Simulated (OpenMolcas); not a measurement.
# CH6Ge (methyl germane) at PBE50/ANO-RCC-VDZP (DKH2)

Aim: the vertical electron affinity of CH6Ge (methyl germane) at PBE50/ANO-RCC-VDZP (DKH2), from 2 runs. 

Program for the calculation: OpenMolcas 26.06.

**The experiment to reproduce.**

NIST CCCBDB quotes, for the gas: dipole moment 0.64 D.

How close the calculation comes is told below.

## Step 1: The system as given

CH6Ge: 8 atoms, total charge 0, spin state singlet. SMILES: `[CH3][GeH3]`. The coordinates come from a PBE0-D4/def2-TZVP relaxation.

Bond lengths: C1–Ge2 1.953 Å, C1–H3 1.090 Å, C1–H4 1.090 Å, C1–H5 1.091 Å, Ge2–H6 1.539 Å, Ge2–H7 1.539 Å, Ge2–H8 1.539 Å. Some angles: C1–Ge2–H6 110.4°, C1–Ge2–H7 110.4°, C1–Ge2–H8 110.4°, Ge2–C1–H3 110.3°, Ge2–C1–H4 110.3°, Ge2–C1–H5 110.3°, H6–Ge2–H7 108.5°, H6–Ge2–H8 108.5°, H7–Ge2–H8 108.5°, H3–C1–H4 108.6°.

## Step 2: Energy and gradient at PBE50/ANO-RCC-VDZP (DKH2)

job.input

```
* CH6Ge Kohn-Sham DFT

&GATEWAY
 Coord
 8
 bohr
 C     -0.58751585     0.35961488    -1.83567996
 Ge     0.56105969    -0.34374118     1.60003111
 H     -2.60801102     0.76382730    -1.84531756
 H      0.41347208     1.98836983    -2.60479849
 H     -0.23545988    -1.26498267    -3.05379742
 H      0.05801459     1.94301640     3.32610695
 H      3.41492408    -0.90631265     1.62081810
 H     -0.84225093    -2.64788425     2.68737952
 Basis=ANO-RCC-VDZP
 Group=NoSym

&SEWARD

&SCF
 KSDFT=HYB_GGA_XC_PBE50
 PrOrbitals=1 1

&ALASKA
```

The run is started by

```console
$ export MOLCAS_MEM=1860
$ pymolcas job.input > job.log
```

Output:

```text
--- Start Module: gateway ---
[...]
--- Stop Module: gateway /rc=_RC_ALL_IS_WELL_ ---
[...]
      Basis functions           71
[...]
--- Start Module: scf ---
[...]
       Convergence after  10 Iterations
[...]
::    Total KS-DFT energy                           -2140.2019356605
[...]
      Total spin, S                                     0.0000000000
[...]
      Total electronic charge=   44.000000
      Total            charge=   -0.000000
[...]
      Dipole Moment (debye):
      Origin of the operator (angstrom)=    0.1992   -0.1221    0.5546
                   X= -2.0881E-01               Y=  1.2761E-01               Z= -6.2435E-01           Total=  6.7059E-01
      Quadrupole Moment (debye*angstrom):
[...]
--- Stop Module: scf /rc=_RC_ALL_IS_WELL_ ---
[...]
--- Start Module: alaska ---
[...]
 *              Molecular gradients               *
 **************************************************
  Irreducible representation: a
 ------------------------------------------------------------------------------------------
                              X                       Y                       Z
 ------------------------------------------------------------------------------------------
  C1               -7.31898093851324E-04    4.85890510167675E-04   -2.02616475316297E-03
  GE2              -7.42539965955302E-04    4.18323186840652E-04   -2.18184965252100E-03
  H3               -2.22015612168391E-03    4.60410771402353E-04   -1.42812604770226E-04
  H4                1.05767894346709E-03    1.81103606273592E-03   -9.78319502244585E-04
  H5                3.40589268104985E-04   -1.80313643545649E-03   -1.49264050192910E-03
  H6               -1.38189483684115E-03    6.01353432249851E-03    4.32072610605516E-03
  H7                7.39326382245764E-03   -1.42719967014360E-03   -1.48075825110172E-04
  H8               -3.71504301566628E-03   -5.95885874810254E-03    2.64913673362877E-03
[...]
--- Stop Module: alaska /rc=_RC_ALL_IS_WELL_ ---
[...]
```

It took 46 s on 1 thread of Arm Neoverse V1, shared host; peak memory 0.46 GiB.

## Step 3: The doublet anion at the same level

job.inp

```
* CH6Ge Kohn-Sham DFT
>>> EXPORT MOLCAS_PRINT=2
&GATEWAY
COORD
8
bohr
C     -0.58751585     0.35961488    -1.83567996
Ge     0.56105969    -0.34374118     1.60003111
H     -2.60801102     0.76382730    -1.84531756
H      0.41347208     1.98836983    -2.60479849
H     -0.23545988    -1.26498267    -3.05379742
H      0.05801459     1.94301640     3.32610695
H      3.41492408    -0.90631265     1.62081810
H     -0.84225093    -2.64788425     2.68737952
BASIS=ANO-RCC-VDZP
GROUP=NoSym
&SEWARD
&SCF
UHF
CHARGE=-1
SPIN=2
KSDFT=HYB_GGA_XC_PBE50
PRORBITALS=1 1
&ALASKA
```

The run is started by

```console
$ export MOLCAS_MEM=1860
$ pymolcas job.inp > job.log
```

Output:

```text
--- Start Module: gateway ---
[...]
--- Stop Module: gateway /rc=_RC_ALL_IS_WELL_ ---
[...]
      Basis functions           71
[...]
--- Start Module: scf ---
[...]
       Convergence after  18 Iterations
[...]
::    Total KS-DFT energy                           -2140.1415227726
[...]
      Total spin, S                                     0.5003959695
[...]
      Total electronic charge=   45.000000
      Total            charge=   -1.000000
[...]
      Dipole Moment (debye):
      Origin of the operator (angstrom)=    0.1992   -0.1221    0.5546
                   X=  1.6727E+00               Y= -1.0217E+00               Z=  4.9989E+00           Total=  5.3694E+00
      Center of Charge (angstrom)
[...]
--- Stop Module: scf /rc=_RC_ALL_IS_WELL_ ---
[...]
--- Start Module: alaska ---
[...]
 *              Molecular gradients               *
 **************************************************
  Irreducible representation: a
 ------------------------------------------------------------------------------------------
                              X                       Y                       Z
 ------------------------------------------------------------------------------------------
  C1               -1.67119982006625E-03    1.06694477828784E-03   -4.85411571753325E-03
  GE2               7.29976058732706E-04   -4.72879548116811E-04    2.20193089409726E-03
  H3                5.74033407326979E-04   -8.20370266438886E-05   -2.76331274398300E-04
  H4               -4.03410814553862E-04   -4.44033372289265E-04   -3.03475002429998E-05
  H5               -1.96703634071482E-04    5.10096336338250E-04    7.97404378598543E-05
  H6               -2.42918904300393E-04    1.48394439275989E-03    1.49469274730496E-03
  H7                2.04795005510139E-03   -4.47530958195941E-04    3.23691064074261E-04
  H8               -8.37726348165369E-04   -1.61450460216184E-03    1.06073934883399E-03
[...]
--- Stop Module: alaska /rc=_RC_ALL_IS_WELL_ ---
[...]
```

It took 55 s on 1 thread of Arm Neoverse V1, shared host; peak memory 0.46 GiB.

## Step 4: Outcome

Level: PBE50/ANO-RCC-VDZP (DKH2).

| quantity | value |
| --- | --- |
| singlet CH6Ge: total energy | -2140.20194 Eh |
| singlet CH6Ge: dipole moment | 0.67 D |
| singlet CH6Ge: HOMO energy | -10.25 eV |
| singlet CH6Ge: LUMO energy | 0.91 eV |
| singlet CH6Ge: HOMO–LUMO gap | 11.16 eV |
| singlet CH6Ge: largest force on an atom | 0.387 eV/Å |
| doublet anion: total energy | -2140.14152 Eh |
| doublet anion: HOMO energy (highest over α and β) | 2.42 eV |
| doublet anion: LUMO energy (lowest over α and β) | 4.77 eV |
| doublet anion: ⟨S²⟩ | 0.751 |
| doublet anion: largest force on an atom | 0.270 eV/Å |
| vertical electron affinity (to the doublet anion) | -1.644 eV |

What this shows: The anion lies 1.64 eV (159 kJ/mol) above the neutral: the electron isn't bound at this level, and such a value depends on the basis. Without diffuse functions anions come out too high. The largest force (singlet CH6Ge) is 0.39 eV/Å: the shape isn't a stationary point for this species at this level. At PBE50/ANO-RCC-VDZP: The measured dipole moment is 0.64 D (NIST CCCBDB); the computed value is 0.03 D (5 %) too high. The HOMO (doublet anion) lies at positive energy, 2.42 eV; only total energies tell whether the electron is bound.
